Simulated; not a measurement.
**BeMoC4: a trial structure relaxed**

Aim: relax a trial structure of BeMoC4 and see where it ends.

Program: an electronic-structure code. Level of theory: DFT PBE, scalar-relativistic, plane waves, PAW. These are calculated values, not measurements.

## (1) The structure to begin with

The structure is tetragonal, space group P4/mmm (No. 123). Conventional cell: a = 3.525 Å, b = 3.525 Å, c = 4.984 Å, α = 90.00°, β = 90.00°, γ = 90.00°. Be (site symmetry 4/mmm) is surrounded by 8 C at 2.09 Å. Mo (site symmetry 4/mmm) is surrounded by 8 C at 2.23 Å. C (site symmetry 2mm) has 2 Be at 2.09 Å and 2 Mo at 2.23 Å as nearest neighbours.

Coordinates:

```cif
data_structure
_symmetry_space_group_name_H-M 'P4/mmm'
_symmetry_Int_Tables_number 123
_cell_length_a 3.5246
_cell_length_b 3.5246
_cell_length_c 4.9845
_cell_angle_alpha 90.000
_cell_angle_beta 90.000
_cell_angle_gamma 90.000
_cell_volume 61.92
loop_
_atom_site_label
_atom_site_type_symbol
_atom_site_symmetry_multiplicity
_atom_site_Wyckoff_symbol
_atom_site_fract_x
_atom_site_fract_y
_atom_site_fract_z
_atom_site_occupancy
Be1 Be 1 d 0.50000 0.50000 0.50000 1
Mo1 Mo 1 a 0.00000 0.00000 0.00000 1
C1 C 4 i 0.50000 0.00000 0.72658 1
```

The cell is invented: species swapped into a database cell of NbVH4 (P4/mmm, No. 123), with Mo on the Nb sites, Be on the V sites and C on the H sites. Its size is a rough estimate.

## (2) A first look at the guess

File input.yaml:

```yaml
crystal:
  lattice:
    - [3.52460124, 0.0, 0.0]
    - [0.0, 3.52460124, 0.0]
    - [0.0, 0.0, 4.98449882]
  atoms:
    - { symbol: Be, position: [0.5, 0.5, 0.5] }
    - { symbol: Mo, position: [0.0, 0.0, 0.0] }
    - { symbol: C, position: [0.5, 0.0, 0.72657597] }
    - { symbol: C, position: [0.0, 0.5, 0.27342403] }
    - { symbol: C, position: [0.5, 0.0, 0.27342403] }
    - { symbol: C, position: [0.0, 0.5, 0.72657597] }
basis:
  ecutwfc: 420
kpoints:
  mp_grid: { grid: [6, 6, 4] }
hamiltonian:
  xc: pbe
scf:
  occupations: { method: gaussian, width: 0.1 }
  lower_state_search: "off"
output:
  forces: true
  stress: true
  eigenvalues: true
```

Run with:

```console
$ dft run input.yaml --threads 1 --pin off --max-ram 2560MiB --backend cpu --events-out ev --progress --plain --runs-dir out
```

Standard output, cut to the lines that bear on the results:

```text
[...]
SCF converged after 7 iterations
Free energy (F): -6040.675648 eV
[...]
E sigma→0 (E₀):  -6040.665604 eV
Entropy (-TS):   -0.020088 eV (-3.348 meV/atom)
Fermi energy:    10.154905 eV
[...]
--- Forces (eV/Å), atoms counted from 1 ---
  atom   1  Be     0.00000000     0.00000000     0.00000000
  atom   2  Mo    -0.00000000     0.00000000     0.00000000
  atom   3  C      0.00000000     0.00000000    -1.28132756
  atom   4  C      0.00000000     0.00000000     1.28132756
  atom   5  C      0.00000000     0.00000000     1.28132756
  atom   6  C      0.00000000     0.00000000    -1.28132756
[...]
--- Stress (GPa, compression-positive) ---
      -18.722550       0.000000       0.000000
        0.000000     -18.722550       0.000000
        0.000000       0.000000     -34.376165
  P = ⅓ Tr σ = -23.9404 GPa (-239.404 kbar)
--- Band table (eV; the first three rows and the last of 30) ---
  k-point 0: bands = ["-51.4330", "-25.6010", "-25.4355", "-25.4355", "-3.9503", "-0.3635", "1.0500", "3.4791", "4.8083", "5.6385", "5.6385", "6.0297", "6.0297", "6.1117", "9.8118", "10.2996", "12.0824", "12.0824", "12.0939", "12.0939", "12.3782", "14.5699"]
[...]
```

It took 1.2 s on 1 thread of Intel Xeon 6975P-C (Granite Rapids), shared host; peak memory 0.39 GiB.

The probe gives pressure -23.9 GPa, largest force 1.28 eV/Å, gap on this mesh none (metal). A guess like this is first relaxed loosely on the coarse mesh.

## (3) Rough relaxation on the coarse mesh

Changes to input.yaml since step 2:

```diff
@@ -25 +25,6 @@
   eigenvalues: true
+relax:
+  adjacent_minimum: "off"
+  f_tol: 0.04
+  max_steps: 70
+  cell: { stress_tol: 0.4 }
```

Run with:

```console
$ dft run input.yaml --threads 1 --pin off --max-ram 2560MiB --backend cpu --events-out ev --progress --plain --runs-dir out
```

Standard output:

```text
Warning: RAYON_NUM_THREADS=1 ignored (pool sized by the plan → 1); use --threads N
Engine: dft, x86_64-unknown-linux-gnu
Pseudopotentials: kind: paw
Pseudopotential: Be, paw, valence charge 2, recommended cutoff 420 eV (normal), Be.paw
Pseudopotential: Mo, paw, valence charge 14, recommended cutoff 420 eV (normal), Mo.paw
Pseudopotential: C, paw, valence charge 4, recommended cutoff 420 eV (normal), C.paw
Functional definition: PBE
  parameter kappa = 0.804
  parameter beta = 0.06672455060314922
  exchange = pbe_x(kappa = kappa, mu = beta*pi^2/3)
  correlation = pbe_c(beta = beta)
Crystal: 6 atoms, lattice volume = 61.922 Å³
Basis set: ecut = 420 eV, 1229 PW (Γ), exchange–correlation on 48×48×72 points (8 copies of the dense FFT grid, shifted against one another)
Bands: 22, of which v1, the nominal top of the filled ones, is band 16 counted from 1 (15 counted from 0)
Symmetry: 16 space group operations
Space group: P4/mmm (ITA 123), of the structure as read, at distance tolerance 4.0e-5 Å
k-points: 30 of 144
Non-local potential: Be, projectors of the file, l = 0: 2, l = 1: 2, l = 2: 1
Non-local potential: Mo, projectors of the file, l = 0: 3, l = 1: 2, l = 2: 2, l = 3: 1
Non-local potential: C, projectors of the file, l = 0: 2, l = 1: 2, l = 2: 1
PAW form: soft (Blöchl's): semilocal exchange-correlation on the pseudo side does not see the compensation charge
PAW one-centre angular grid: Be, 110 points (default); XC on 64 Gauss nodes
PAW one-centre angular grid: Mo, 590 points (default); XC on 64 Gauss nodes
PAW one-centre angular grid: C, 110 points (default); XC on 64 Gauss nodes
Initial density: superposition of atomic densities (neutral atoms: chi_scale 0, normalization atom), corrected by the library's trained network
Initial wavefunctions: pseudopotential atomic-orbital guess
Functional: x = pbe(κ = 0.804, μ = 0.2195149727645171), c = pbe(β = 0.06672455060314922)
SCF iter   1: F=—  HF=-6040.693690 eV  |F-HF|=—  |Δ(HF+E_count)|=         —  Δρ=1.35e-2  dr2=1.78e-1  ethr=1.77e-3  ⟨swp⟩=5.7  Hψ=3134  notcnv=0
preconditioner: auto → Kerker (q_TF=auto, 2.444 Å⁻¹)  [metal: Δε(μ)=0.068 eV  Ē_g=7.258 eV  σ=0.100 eV  W_gap=0.34  n_scr=14 (ndim 8)  ℏωp=23.1 eV  f_vac=0.002  D(μ)=4.01/eV (n_scr^D=36)]
SCF iter   2: F=—  HF=-6040.680626 eV  |F-HF|=—  |Δ(HF+E_count)|=   1.31e-2  Δρ=6.86e-3  dr2=5.16e-2  ethr=5.55e-4  ⟨swp⟩=1.0  Hψ=900  notcnv=0
SCF iter   3: F=—  HF=-6040.675503 eV  |F-HF|=—  |Δ(HF+E_count)|=   5.12e-3  Δρ=7.31e-4  dr2=4.63e-4  ethr=1.61e-4  ⟨swp⟩=2.1  Hψ=801  notcnv=0
SCF iter   4: F=—  HF=-6040.675509 eV  |F-HF|=—  |Δ(HF+E_count)|=   6.15e-6  Δρ=2.06e-4  dr2=4.51e-5  ethr=1.45e-6  ⟨swp⟩=2.4  Hψ=1066  notcnv=0
SCF iter   5: F=—  HF=-6040.675647 eV  |F-HF|=—  |Δ(HF+E_count)|=   1.39e-4  Δρ=4.54e-5  dr2=1.28e-6  ethr=1.41e-7  ⟨swp⟩=2.0  Hψ=878  notcnv=0
SCF iter   6: F=—  HF=-6040.675648 eV  |F-HF|=—  |Δ(HF+E_count)|=   5.24e-7  Δρ=1.08e-5  dr2=1.21e-7  ethr=3.13e-10  ⟨swp⟩=7.6  Hψ=3085  notcnv=0
SCF iter   7: F=-6040.675648 eV  HF=-6040.675648 eV  |F-HF|=4.02e-9  |Δ(HF+E_count)|=   5.97e-8  Δρ=3.03e-6  dr2=1.12e-8  ethr=3.13e-10  ⟨swp⟩=4.0  Hψ=2085  notcnv=0
SCF 1 converged in 7 iterations: F = -6040.675648 eV  dr2 = 1.12e-8
relax step   1: F+E_penalty+E_count = -6040.67564802 eV  Δ(F+E_penalty+E_count) = +0.000e0 eV  max|allowed force component| = 1.281e0 eV/Å  Δτ_max = 0.0000 Å  P = -23.940 GPa  Ω = 61.922 Å³  (7 SCF iters, dr2 threshold 1.00e-7 eV, accepted)
Crystal: 6 atoms, lattice volume = 56.505 Å³
Basis set: ecut = 420 eV, 1083 PW (Γ), exchange–correlation on 48×48×72 points (8 copies of the dense FFT grid, shifted against one another)
Initial density: handed on by an earlier stage of this run
Initial wavefunctions: those handed on with the density
iter 1 solved again at ethr=2.26e-3 eV; its pass at ethr=3.10e-3 eV (dr2=7.23e-1 eV) is discarded
SCF iter   1: F=—  HF=-6041.993025 eV  |F-HF|=—  |Δ(HF+E_count)|=         —  Δρ=2.65e-2  dr2=7.35e-1  ethr=2.26e-3  ⟨swp⟩=1.0  Hψ=3961  notcnv=0
preconditioner: auto → Kerker (q_TF=auto, 2.482 Å⁻¹)  [metal: Δε(μ)=0.011 eV  Ē_g=7.933 eV  σ=0.100 eV  W_gap=0.06  n_scr=14 (ndim 8)  ℏωp=24.2 eV  f_vac=0.000  D(μ)=3.19/eV (n_scr^D=28)]
SCF iter   2: F=—  HF=-6041.924035 eV  |F-HF|=—  |Δ(HF+E_count)|=   6.90e-2  Δρ=1.16e-2  dr2=1.52e-1  ethr=2.26e-3  ⟨swp⟩=1.0  Hψ=660  notcnv=0
preconditioner: auto → none  [insulator: Δε(μ)=0.114 eV  Ē_g=7.918 eV  σ=0.100 eV  W_gap=0.52  n_scr=14 (ndim 8)  ℏωp=24.2 eV  f_vac=0.000  D(μ)=2.62/eV (n_scr^D=28)  ε∞_Penn≈10.3]
SCF iter   3: F=—  HF=-6041.903032 eV  |F-HF|=—  |Δ(HF+E_count)|=   2.10e-2  Δρ=2.53e-3  dr2=3.81e-3  ethr=4.74e-4  ⟨swp⟩=1.7  Hψ=744  notcnv=0
SCF iter   4: F=—  HF=-6041.902407 eV  |F-HF|=—  |Δ(HF+E_count)|=   6.25e-4  Δρ=7.31e-4  dr2=6.60e-4  ethr=1.19e-5  ⟨swp⟩=2.1  Hψ=1006  notcnv=0
SCF iter   5: F=—  HF=-6041.902373 eV  |F-HF|=—  |Δ(HF+E_count)|=   3.39e-5  Δρ=3.16e-4  dr2=7.87e-5  ethr=2.06e-6  ⟨swp⟩=2.0  Hψ=892  notcnv=0
SCF iter   6: F=—  HF=-6041.902429 eV  |F-HF|=—  |Δ(HF+E_count)|=   5.58e-5  Δρ=1.04e-4  dr2=9.53e-6  ethr=2.46e-7  ⟨swp⟩=2.0  Hψ=856  notcnv=0
SCF iter   7: F=-6041.902428 eV  HF=-6041.902428 eV  |F-HF|=2.32e-7  |Δ(HF+E_count)|=   6.08e-7  Δρ=1.83e-5  dr2=3.03e-7  ethr=1.87e-9  ⟨swp⟩=4.3  Hψ=2553  notcnv=0
SCF 2 converged in 7 iterations: F = -6041.902428 eV  dr2 = 3.03e-7
relax step   2: F+E_penalty+E_count = -6041.90242773 eV  Δ(F+E_penalty+E_count) = -1.227e0 eV  max|allowed force component| = 2.294e0 eV/Å  Δτ_max = 0.0564 Å  P = -15.026 GPa  Ω = 56.505 Å³  energy of the carried Pulay correction = +1.012e-2 eV  (7 SCF iters, dr2 threshold 6.00e-7 eV, accepted)
Crystal: 6 atoms, lattice volume = 52.052 Å³
Basis set: ecut = 420 eV, 1027 PW (Γ), exchange–correlation on 48×48×72 points (8 copies of the dense FFT grid, shifted against one another)
SCF iter   1: F=—  HF=-6043.286917 eV  |F-HF|=—  |Δ(HF+E_count)|=         —  Δρ=3.24e-2  dr2=1.05e0  ethr=3.10e-3  ⟨swp⟩=7.9  Hψ=3252  notcnv=0
preconditioner: auto → Kerker (q_TF=auto, 2.516 Å⁻¹)  [metal: Δε(μ)=0.042 eV  Ē_g=8.769 eV  σ=0.100 eV  W_gap=0.23  n_scr=14 (ndim 8)  ℏωp=25.2 eV  f_vac=0.000  D(μ)=2.89/eV (n_scr^D=28)]
SCF iter   2: F=—  HF=-6043.178479 eV  |F-HF|=—  |Δ(HF+E_count)|=   1.08e-1  Δρ=1.43e-2  dr2=2.25e-1  ethr=3.10e-3  ⟨swp⟩=1.1  Hψ=903  notcnv=0
SCF iter   3: F=—  HF=-6043.147264 eV  |F-HF|=—  |Δ(HF+E_count)|=   3.12e-2  Δρ=2.62e-3  dr2=4.39e-3  ethr=7.05e-4  ⟨swp⟩=2.1  Hψ=904  notcnv=0  defer=25
SCF iter   4: F=—  HF=-6043.146211 eV  |F-HF|=—  |Δ(HF+E_count)|=   1.05e-3  Δρ=5.90e-4  dr2=2.58e-4  ethr=1.37e-5  ⟨swp⟩=2.3  Hψ=998  notcnv=0  defer=25
SCF iter   5: F=—  HF=-6043.146280 eV  |F-HF|=—  |Δ(HF+E_count)|=   6.86e-5  Δρ=1.90e-4  dr2=2.98e-5  ethr=8.06e-7  ⟨swp⟩=2.3  Hψ=958  notcnv=0  defer=30
SCF iter   6: F=—  HF=-6043.146289 eV  |F-HF|=—  |Δ(HF+E_count)|=   9.64e-6  Δρ=6.85e-5  dr2=3.99e-6  ethr=9.32e-8  ⟨swp⟩=2.3  Hψ=900  notcnv=0  defer=30
SCF iter   7: F=-6043.146291 eV  HF=-6043.146291 eV  |F-HF|=1.16e-8  |Δ(HF+E_count)|=   1.23e-6  Δρ=1.20e-5  dr2=1.13e-7  ethr=1.87e-9  ⟨swp⟩=8.6  Hψ=2957  notcnv=0
SCF 3 converged in 7 iterations: F = -6043.146291 eV  dr2 = 1.13e-7
relax step   3: F+E_penalty+E_count = -6043.14629052 eV  Δ(F+E_penalty+E_count) = -1.244e0 eV  max|allowed force component| = 3.476e0 eV/Å  Δτ_max = 0.0617 Å  P = -4.098 GPa  Ω = 52.052 Å³  energy of the carried Pulay correction = +1.916e-2 eV  (7 SCF iters, dr2 threshold 6.00e-7 eV, accepted)
[... from here on, the SCF cycles and remarks between the steps are left out ...]
relax step   4: F+E_penalty+E_count = -6044.34831525 eV  Δ(F+E_penalty+E_count) = -1.202e0 eV  max|allowed force component| = 3.971e0 eV/Å  Δτ_max = 0.0667 Å  P = +13.978 GPa  Ω = 48.097 Å³  energy of the carried Pulay correction = +2.781e-2 eV  (7 SCF iters, dr2 threshold 6.00e-7 eV, accepted)
relax step   5: F+E_penalty+E_count = -6045.22039035 eV  Δ(F+E_penalty+E_count) = -8.721e-1 eV  max|allowed force component| = 5.763e-1 eV/Å  Δτ_max = 0.0999 Å  P = +39.129 GPa  Ω = 45.905 Å³  energy of the carried Pulay correction = +3.288e-2 eV  (7 SCF iters, dr2 threshold 6.00e-7 eV, accepted)
relax step   6: F+E_penalty+E_count = -6045.91607811 eV  Δ(F+E_penalty+E_count) = -6.957e-1 eV  max|allowed force component| = 1.763e-1 eV/Å  Δτ_max = 0.0217 Å  P = +14.226 GPa  Ω = 49.925 Å³  energy of the carried Pulay correction = +2.374e-2 eV  (7 SCF iters, dr2 threshold 6.00e-7 eV, accepted)
relax step   7: F+E_penalty+E_count = -6046.05802162 eV  Δ(F+E_penalty+E_count) = -1.419e-1 eV  max|allowed force component| = 6.611e-1 eV/Å  Δτ_max = 0.0109 Å  P = +4.095 GPa  Ω = 52.702 Å³  energy of the carried Pulay correction = +1.780e-2 eV  (7 SCF iters, dr2 threshold 6.00e-7 eV, accepted)
relax step   8: F+E_penalty+E_count = -6046.06113282 eV  Δ(F+E_penalty+E_count) = -3.111e-3 eV  max|allowed force component| = 4.728e-1 eV/Å  Δτ_max = 0.0182 Å  P = +0.161 GPa  Ω = 53.112 Å³  energy of the carried Pulay correction = +1.695e-2 eV  (6 SCF iters, dr2 threshold 6.00e-7 eV, accepted)
relax step   9: F+E_penalty+E_count = -6046.07193706 eV  Δ(F+E_penalty+E_count) = -1.080e-2 eV  max|allowed force component| = 1.380e-2 eV/Å  Δτ_max = 0.0130 Å  P = -0.253 GPa  Ω = 53.369 Å³  energy of the carried Pulay correction = +1.641e-2 eV  (6 SCF iters, dr2 threshold 6.00e-7 eV, accepted)
relax step  10: F+E_penalty+E_count = -6046.07215381 eV  Δ(F+E_penalty+E_count) = -2.168e-4 eV  max|allowed force component| = 6.132e-3 eV/Å  Δτ_max = 0.0007 Å  P = +0.014 GPa  Ω = 53.305 Å³  energy of the carried Pulay correction = +1.655e-2 eV  (6 SCF iters, dr2 threshold 4.34e-7 eV, accepted)
Basis set: ecut = 420 eV, 1029 PW (Γ), exchange–correlation on 50×50×60 points (8 copies of the dense FFT grid, shifted against one another)
Initial wavefunctions: pseudopotential atomic-orbital guess (no wavefunctions were taken with the density)
iter 1 solved again at ethr=5.67e-7 eV; its pass at ethr=3.10e-3 eV (dr2=1.81e-4 eV) is discarded
SCF iter   1: F=—  HF=-6046.069695 eV  |F-HF|=—  |Δ(HF+E_count)|=         —  Δρ=3.91e-4  dr2=7.61e-6  ethr=5.67e-7  ⟨swp⟩=3.0  Hψ=4918  notcnv=0
preconditioner: auto → Kerker (q_TF=auto, 2.506 Å⁻¹)  [metal: Δε(μ)=0.063 eV  Ē_g=9.148 eV  σ=0.100 eV  W_gap=0.33  n_scr=18 (ndim 8)  ℏωp=24.9 eV  f_vac=0.000  D(μ)=1.86/eV (n_scr^D=18)]
SCF iter   2: F=—  HF=-6046.069689 eV  |F-HF|=—  |Δ(HF+E_count)|=   5.83e-6  Δρ=2.07e-4  dr2=2.06e-6  ethr=2.38e-8  ⟨swp⟩=2.3  Hψ=942  notcnv=0
SCF iter   3: F=—  HF=-6046.069700 eV  |F-HF|=—  |Δ(HF+E_count)|=   1.17e-5  Δρ=8.76e-6  dr2=8.93e-9  ethr=6.43e-9  ⟨swp⟩=2.1  Hψ=1030  notcnv=0
iter 4 did not close the SCF: its close was put off for the readings that it lacked (scf_convergence_deferred on its scf_iter line)
SCF iter   4: F=-6046.069700 eV  HF=-6046.069700 eV  |F-HF|=1.36e-11  |Δ(HF+E_count)|=   1.64e-8  Δρ=1.37e-6  dr2=4.68e-10  ethr=2.79e-11  ⟨swp⟩=2.0  Hψ=1129  notcnv=0
iter 5 did not close the SCF: its close was put off for the readings that it lacked (scf_convergence_deferred on its scf_iter line)
SCF iter   5: F=-6046.069700 eV  HF=-6046.069700 eV  |F-HF|=1.09e-11  |Δ(HF+E_count)|=  1.43e-10  Δρ=2.58e-7  dr2=3.55e-11  ethr=1.46e-12  ⟨swp⟩=2.3  Hψ=999  notcnv=0
SCF iter   6: F=-6046.069700 eV  HF=-6046.069700 eV  |F-HF|=9.09e-13  |Δ(HF+E_count)|=  1.82e-12  Δρ=6.83e-8  dr2=4.71e-12  ethr=1.00e-12  ⟨swp⟩=2.0  Hψ=1742  notcnv=0
SCF 11 converged in 6 iterations: F = -6046.069700 eV  dr2 = 4.71e-12
relax step  11: F+E_penalty+E_count = -6046.06970042 eV  Δ(F+E_penalty+E_count) = +2.453e-3 eV  max|allowed force component| = 5.083e-3 eV/Å  Δτ_max = 0.0000 Å  P = -0.048 GPa  Ω = 53.305 Å³  stress off target by 1.96e-1 GPa  SCF on the basis re-selected at this cell (its energy is not comparable with the rows above)  (6 SCF iters)
basis re-selected at this cell: Δ(F+E_penalty+E_count) = +2.453e-3 eV, ΔP = -0.062 GPa vs the last step (what re-selecting the basis moved, of the pressure what is left beyond the Pulay correction that the steps carried, after the strain that the cell walked since its last selection, with what the two solves' SCF thresholds leave and, on support functions, any second-order correction that the steps lacked; it is no measure of the basis error at this ecutwfc). The dense FFT grid was sized anew with the basis: this SCF ran on 25×25×30 points, the steps before it on 24×24×36, so part of this shift can come from that change (see relax.cell in the input reference). This SCF's stress stands 1.96e-1 GPa from its target on what of the cell is left free (relax.cell.stress_tol is 4.00e-1 GPa) and its largest allowed force component is 5.08e-3 eV/Å (relax.f_tol is 4.00e-2 eV/Å): within both
SCF converged after 6 iterations
Free energy (F): -6046.069700 eV
Harris-Foulkes:  -6046.069700 eV  (|F-HF|=9.09e-13)
Internal energy: -6046.060416 eV  (E = F + TS)
E sigma→0 (E₀):  -6046.065058 eV
Entropy (-TS):   -0.009284 eV (-1.547 meV/atom)
Fermi energy:    12.133246 eV
--- Per-component energies (eV) ---
  E_band       = -95.550464
  E_kinetic    = 813.442972
  E_local      = -1452.316164  (includes V_loc(G=0)·N_el)
  E_nonlocal   = 255.666396
  E_hartree    = 470.902293
  E_xc         = -393.573858
  E_vxc        = -485.486923  (∫ρ·V_xc dr)
  E_paw        = -3655.255885  (= ΣΔE_a)
  E_vpaw       = -168.661405  (= ΣTr[D̂ρ^β])
  E_aug_tail   = 0.000093  (compensation charges beyond the density's cutoff)
  E_ewald      = -2084.926264
  E_smearing   = -0.009284  (= −TS)
  E_closure    = 0.000000  (closes the sum)
  Σ components = -6046.069700   (vs F -6046.069700, Δ=0.00e0)
--- Forces (eV/Å), atoms counted from 1 ---
  atom   1  Be    -0.00000000    -0.00000000     0.00000000
  atom   2  Mo     0.00000000     0.00000000     0.00000000
  atom   3  C      0.00000000     0.00000000     0.00508305
  atom   4  C      0.00000000     0.00000000    -0.00508305
  atom   5  C      0.00000000     0.00000000    -0.00508305
  atom   6  C      0.00000000     0.00000000     0.00508305
  max |Σ_I F_I| component: 5.55e-17 eV/Å
--- Stress (GPa, compression-positive) ---
        0.026071       0.000000       0.000000
        0.000000       0.026071       0.000000
        0.000000       0.000000      -0.196105
  P = ⅓ Tr σ = -0.0480 GPa (-0.480 kbar)
--- Band table (eV; the first three rows and the last of 30) ---
  k-point 0: bands = ["-49.3581", "-23.4203", "-23.3787", "-23.3787", "-4.8147", "-0.7399", "4.3880", "5.1719", "5.3858", "5.3858", "6.4907", "8.9697", "9.1192", "9.1192", "11.3570", "11.3570", "11.4814", "12.2448", "16.3713", "16.3713", "17.4705", "17.8759"]
  k-point 1: bands = ["-49.3578", "-23.4294", "-23.3777", "-23.3777", "-4.6083", "-0.6425", "2.4614", "5.0639", "5.0639", "5.5079", "7.5735", "9.5575", "9.5575", "10.4467", "11.5927", "11.9186", "11.9186", "12.2857", "15.7708", "15.7708", "17.2678", "17.3131"]
  k-point 2: bands = ["-49.3576", "-23.4385", "-23.3767", "-23.3767", "-4.3739", "-0.5360", "1.5112", "4.7981", "4.7981", "4.8682", "9.4268", "9.9956", "9.9956", "11.2484", "11.7967", "12.3275", "12.3759", "12.3759", "15.9065", "15.9065", "16.4187", "17.5795"]
  k-point 29: bands = ["-49.3505", "-23.4483", "-23.4483", "-23.4170", "-2.8113", "-2.8113", "3.7695", "5.1223", "5.1223", "5.5357", "6.9654", "8.2201", "8.2201", "9.7096", "11.6261", "12.3292", "12.9111", "13.3365", "14.3777", "16.8475", "16.8475", "18.6295"]
--- Relaxed structure (10 steps of the walk, 10 accepted, 1 SCFs on fresh bases) ---
  F+E_penalty+E_count = -6046.06970042 eV   max|allowed force component| = 5.083e-3 eV/Å   (the final SCF, on the basis selected at the relaxed cell)
  cell:  # Å, volume = 53.3046 Å³
    - [3.601038518820785, 2.3163477049322937e-33, 0.0]
    - [2.3163477049322937e-33, 3.601038518820785, 0.0]
    - [0.0, 0.0, 4.1106334662964805]
  atoms:
    - { symbol: Be, position: [0.5, 0.5, 0.5] }
    - { symbol: Mo, position: [4.09320645132951e-34, 5.887586195854631e-35, -2.320157670972969e-19] }
    - { symbol: C, position: [0.5, -5.798649848485226e-36, 0.6640946109705677] }
    - { symbol: C, position: [-1.8577024238521377e-34, 0.5, 0.33590538902943234] }
    - { symbol: C, position: [0.5, -2.0953403440231843e-35, 0.33590538902943234] }
    - { symbol: C, position: [-2.160797495687071e-34, 0.5, 0.6640946109705677] }
```

Run time: 15 s. Hardware: 1 thread of Intel Xeon 6975P-C (Granite Rapids), shared host; peak memory 0.41 GiB.

The steps of the relaxation:

```csv
step,E - E(step 1) (eV/cell),largest force component (eV/Å),pressure (GPa),volume (Å³)
1,0.0000,1.2813,-23.94,61.92
2,-1.2268,2.2942,-15.03,56.50
3,-2.4706,3.4757,-4.10,52.05
4,-3.6727,3.9708,13.98,48.10
5,-4.5447,0.5763,39.13,45.90
6,-5.2404,0.1762,14.23,49.92
7,-5.3824,0.6611,4.09,52.70
8,-5.3855,0.4728,0.16,53.11
9,-5.3963,0.0138,-0.25,53.37
10,-5.3965,0.0061,0.01,53.30
11,-5.3941,0.0051,-0.05,53.30
```

Step 1 is the start. Step 11 repeats the geometry before it on a plane-wave basis chosen anew for that cell, so its energy need not be comparable with the rows above.

|  | before | after | change |
| --- | --- | --- | --- |
| a (Å) | 3.525 | 3.601 | +2.2 % |
| b (Å) | 3.525 | 3.601 | +2.2 % |
| c (Å) | 4.984 | 4.111 | -17.5 % |
| volume (Å³/atom) | 10.32 | 8.88 | -13.9 % |
| shortest distance (Å) | 2.093 | 1.349 | -35.5 % |
| space group (0.01 Å) | P4/mmm | P4/mmm | same |

Forces and stress were held to the start's 16 operations: a distortion of lower symmetry was not tested.

[end of part 1 of 2]
